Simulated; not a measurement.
**TaF3: varying the input**

Aim: change settings of a sound input for TaF3 at random, sound and unsound, see how each run ends, and step back from each failure until it runs.

Computed with an electronic-structure code (DFT PBE, scalar-relativistic, plane waves, PAW for the reference; the trials change it, as their inputs show, unless a step's input says otherwise).

9 further runs of the same task are left out: 1 for a known fault of the program, 3 that didn't finish, 5 set aside as unsound or not needed.

### 1 The system as given

Symmetry: Pm-3m, No. 221, cubic system. The conventional cell has a = 3.901 Å, b = 3.901 Å, c = 3.901 Å, α = 90.00°, β = 90.00°, γ = 90.00°. Ta (site symmetry m-3m) is surrounded by 6 F at 1.95 Å. Around F (site symmetry 4/mmm) lie 2 Ta at 1.95 Å.

As a file:

```
CELL_PARAMETERS angstrom
3.90120 0.00000 0.00000
0.00000 3.90120 0.00000
0.00000 0.00000 3.90120
ATOMIC_POSITIONS crystal
Ta 0.00000 0.00000 0.00000
F 0.50000 0.00000 0.00000
F 0.00000 0.50000 0.00000
F 0.00000 0.00000 0.50000
```

Source of the structure: the Crystallography Open Database. It is taken as it stands there.

### 2 The reference input

The input, input.yaml:

```yaml
crystal:
  lattice:
    - [3.9012, 0.0, 0.0]
    - [0.0, 3.9012, 0.0]
    - [0.0, 0.0, 3.9012]
  atoms:
    - { symbol: Ta, position: [0.0, 0.0, 0.0] }
    - { symbol: F, position: [0.5, 0.0, 0.0] }
    - { symbol: F, position: [0.0, 0.5, 0.0] }
    - { symbol: F, position: [0.0, 0.0, 0.5] }
basis:
  ecutwfc: 420
kpoints:
  mp_grid: { grid: [6, 6, 6] }
hamiltonian:
  xc: pbe
scf:
  occupations: { method: gaussian, width: 0.1 }
output:
  forces: true
  stress: true
  eigenvalues: true
```

It was run beforehand and gave: -3089.4498 eV/atom at zero smearing, pressure 25.44 GPa, largest force 0.000 eV/Å, no gap on the mesh, in 6 SCF cycles and 0.66 s.

Settings here are deliberately varied, not converged. Energies are extrapolated to zero smearing. Many trials also carry a cap on SCF cycles, which stays when other changes are undone.

### 3 Trial 1

Edit input.yaml of step 2 so:

```diff
@@ -17,3 +17,6 @@
 scf:
-  occupations: { method: gaussian, width: 0.1 }
+  occupations: { method: tetrahedron }
+  eigensolver: { kind: davidson }
+  convergence: { dr2_threshold: "1e-12 eV" }
+  max_iter: 96
 output:
@@ -22 +25,4 @@
   eigenvalues: true
+magnetization:
+  spin_polarized: true
+  noncollinear: true
```

Run with:

```console
dft run input.yaml --threads 1 --pin off --max-ram 1331MiB --backend cpu --events-out ev --progress --plain --runs-dir out
```

What it wrote:

```text
Error: inconsistent input (magnetization.noncollinear, magnetization.spin_polarized): are mutually exclusive — non-collinear runs carry the full vector magnetisation; drop spin_polarized
```

Run time: 0.01 s. Hardware: 1 thread, shared host; peak memory 0.06 GiB.

The program refuses the input.

### 4 Trial 1, with the spin settings set back

Edit input.yaml of step 3 so:

```diff
@@ -25,4 +25 @@
   eigenvalues: true
-magnetization:
-  spin_polarized: true
-  noncollinear: true
```

Run with:

```console
dft run input.yaml --threads 1 --pin off --max-ram 1331MiB --backend cpu --events-out ev --progress --plain --runs-dir out
```

What it wrote, cut to the lines that bear on the results:

```text
Warning: output.forces, output.stress, relax.cell or npt_langevin: where a Kohn–Sham band that disperses or a degenerate level is filled in part under the method tetrahedron, the forces or the stress that this run publishes need not agree with its energy (scf.occupations.method in the [...]
Warning: RAYON_NUM_THREADS=1 ignored (pool sized by the plan → 1); use --threads N
[...]
Pseudopotentials: kind: paw
Pseudopotential: Ta, paw, valence charge 13, recommended cutoff 420 eV (normal), Ta.paw
Pseudopotential: F, paw, valence charge 7, recommended cutoff 420 eV (normal), F.paw
Functional definition: PBE
[...]
davidson cushion auto → on  (no smearing: the cushion is to keep the highest requested band from converging to the state above it; pin scf.eigensolver.cushion to override)
Crystal: 4 atoms, lattice volume = 59.374 Å³
Basis set: ecut = 420 eV, 1189 PW (Γ), exchange–correlation on 54×54×54 points (8 copies of the dense FFT grid, shifted against one another)
[...]
SCF converged after 9 iterations
Stability not checked: this state was not tested for a lower state beside it, because cold or Methfessel-Paxton smearing, or corrected tetrahedra, fill the levels in a way that the test cannot read (fill_not_monotonic; see scf.lower_state_search)
Free energy (F): -12357.799661 eV
[...]
E sigma→0 (E₀):  -12357.799661 eV
Entropy (-TS):   -0.004242 eV (-1.060 meV/atom)
Fermi energy:    10.347047 eV
[...]
--- Forces (eV/Å), atoms counted from 1 ---
  atom   1  Ta    -0.00000000     0.00000000    -0.00000000
  atom   2  F     -0.00000000    -0.00000000    -0.00000000
  atom   3  F      0.00000000     0.00000000    -0.00000000
  atom   4  F      0.00000000     0.00000000     0.00000000
[...]
--- Stress (GPa, compression-positive) ---
       25.636682       0.000000       0.000000
        0.000000      25.636682       0.000000
        0.000000       0.000000      25.636682
  P = ⅓ Tr σ = 25.6367 GPa (256.367 kbar)
--- Band table (eV; the first three rows and the last of 20) ---
  k-point 0: bands = ["-59.8260", "-26.7042", "-26.7042", "-26.7042", "-18.8444", "-18.5446", "-18.5446", "0.0768", "0.0768", "0.0768", "0.9846", "0.9846", "0.9846", "1.0404", "1.0404", "1.0404", "9.0541", "9.0541", "9.0541", "9.7615", "12.9321"]
[...]
```

Run time: 1 s. Hardware: 1 thread of an x86-64 CPU, shared host; peak memory 0.36 GiB.

The run converges in 9 SCF iterations on 20 irreducible k-points: energy 0.09 meV per atom below the reference, pressure 25.64 GPa, no gap on the mesh. It warns that forces and stress under tetrahedra may miss the energy's slope.

### 5 Trial 2

Edit input.yaml of step 2 so:

```diff
@@ -13,7 +13,12 @@
 kpoints:
-  mp_grid: { grid: [6, 6, 6] }
+  mp_grid: { grid: [3, 5, 5], shift: [0, 0, 0.5] }
 hamiltonian:
   xc: pbe
+  hubbard:
+    sites: [{ species: Ta, l: d, u: 8.8, j: 1.1 }]
+    projectors: atomic
 scf:
   occupations: { method: gaussian, width: 0.1 }
+  max_iter: 80
+  convergence: { dr2_threshold: "1e-8 eV" }
 output:
```

Run with:

```console
dft run input.yaml --threads 1 --pin off --max-ram 1331MiB --backend cpu --events-out ev --progress --plain --runs-dir out
```

What it wrote, cut to the lines that bear on the results:

```text
Warning: crystal.symmetry: narrowed to the stabiliser of the k-point mesh — unitary ops 48 → 8; excluded 40 operations that carry a point of the 3×5×5 mesh (shift [0, 0, 0.5]) off the mesh (the run samples exactly the mesh kpoints.mp_grid names, as under crystal.symmetry.detect: false, [...]
Warning: output.stress: scf.convergence.dr2_threshold = 1e-8 eV is looser than the 4e-10 eV advised for a printed stress (1e-10 eV for each atom of the cell: 4). What an SCF threshold leaves in a stress goes as its square root, and in the free energy as the threshold itself, and one [...]
Warning: RAYON_NUM_THREADS=1 ignored (pool sized by the plan → 1); use --threads N
[...]
Pseudopotentials: kind: paw
Pseudopotential: Ta, paw, valence charge 13, recommended cutoff 420 eV (normal), Ta.paw
Pseudopotential: F, paw, valence charge 7, recommended cutoff 420 eV (normal), F.paw
Functional definition: PBE
[...]
Crystal: 4 atoms, lattice volume = 59.374 Å³
Basis set: ecut = 420 eV, 1189 PW (Γ), exchange–correlation on 54×54×54 points (8 copies of the dense FFT grid, shifted against one another)
[...]
SCF iter  19: F=-12348.266506 eV  HF=-12348.266506 eV  |F-HF|=4.01e-9  |Δ(HF+E_count)|=   2.05e-8  Δρ=4.85e-6  dr2=5.20e-9  ethr=2.94e-11  ⟨swp⟩=6.7  Hψ=1739  notcnv=0
[...]
SCF converged after 19 iterations
Free energy (F): -12348.266506 eV
[...]
E sigma→0 (E₀):  -12348.261662 eV
Entropy (-TS):   -0.009687 eV (-2.422 meV/atom)
Fermi energy:    10.038063 eV
[...]
--- DFT+U+J on-site energies (Liechtenstein; fll double counting; per corrected site; eV) ---
  site 0 (l=d): U=8.8000  J=1.1000  Tr N=4.9325  E_int=90.495007  E_dc=81.369965  E_U=9.125042
--- Forces (eV/Å), atoms counted from 1 ---
  atom   1  Ta     0.00000000     0.00000000     0.00000000
  atom   2  F      0.00000000     0.00000000     0.00000000
  atom   3  F     -0.00000000     0.00000000     0.00000000
  atom   4  F      0.00000000     0.00000000     0.00000000
[...]
--- Stress (GPa, compression-positive) ---
       30.925202       0.000000       0.000000
        0.000000      24.820873       0.000000
        0.000000       0.000000      30.283318
  P = ⅓ Tr σ = 28.6765 GPa (286.765 kbar)
--- Band table (eV; the first three rows and the last of 18) ---
  k-point 0: bands = ["-59.9546", "-27.2024", "-26.6979", "-26.5887", "-19.1066", "-18.4620", "-17.8428", "-0.1656", "0.0209", "0.0727", "0.7790", "0.8597", "0.9741", "1.1199", "1.1959", "1.2222", "8.2090", "9.2601", "9.4911", "9.9087", "12.5849"]
[...]
Occupation matrices written to <dir>
```

Run time: 1.3 s. Hardware: 1 thread of an x86-64 CPU, shared host; peak memory 0.33 GiB.

The run converges in 19 SCF iterations on 18 irreducible k-points: pressure 28.68 GPa, no gap on the mesh. It warns that the count of filled bands differs between k-points; that the mesh lowers the symmetry; that the typed SCF threshold is loose for the stress. Under a U the state reached may not be the lowest.

### 6 Trial 3

Edit input.yaml of step 2 so:

```diff
@@ -10,2 +10,3 @@
     - { symbol: F, position: [0.0, 0.0, 0.5] }
+  symmetry: { detect: false }
 basis:
```

Run with:

```console
dft run input.yaml --threads 1 --pin off --max-ram 1331MiB --backend cpu --events-out ev --progress --plain --runs-dir out
```

What it wrote, cut to the lines that bear on the results:

```text
[...]
SCF converged after 6 iterations
Free energy (F): -12357.807162 eV
[...]
E sigma→0 (E₀):  -12357.799287 eV
Entropy (-TS):   -0.015749 eV (-3.937 meV/atom)
Fermi energy:    10.272616 eV
[...]
--- Forces (eV/Å), atoms counted from 1 ---
  atom   1  Ta    -0.00000123    -0.00000046    -0.00000038
  atom   2  F     -0.00000010     0.00000001     0.00000002
  atom   3  F      0.00000004    -0.00000004     0.00000001
  atom   4  F      0.00000004     0.00000003    -0.00000005
[...]
--- Stress (GPa, compression-positive) ---
       25.445022      -0.000043      -0.000008
       -0.000043      25.445017      -0.000002
       -0.000008      -0.000002      25.445014
  P = ⅓ Tr σ = 25.4450 GPa (254.450 kbar)
--- Band table (eV; the first three rows and the last of 112) ---
  k-point 0: bands = ["-59.9195", "-26.7896", "-26.7896", "-26.7896", "-18.8656", "-18.5664", "-18.5664", "0.0524", "0.0524", "0.0524", "0.9680", "0.9680", "0.9680", "1.0179", "1.0179", "1.0179", "8.9971", "8.9971", "8.9971", "9.7427", "12.8661"]
[...]
```

Wall time 5.2 s (1 thread of an x86-64 CPU, shared host); peak memory 0.47 GiB.

The run converges in 6 SCF iterations on 112 irreducible k-points: the reference's energy to 0.01 meV per atom, pressure 25.45 GPa, no gap on the mesh.

(Continued in part 2 of 2.)
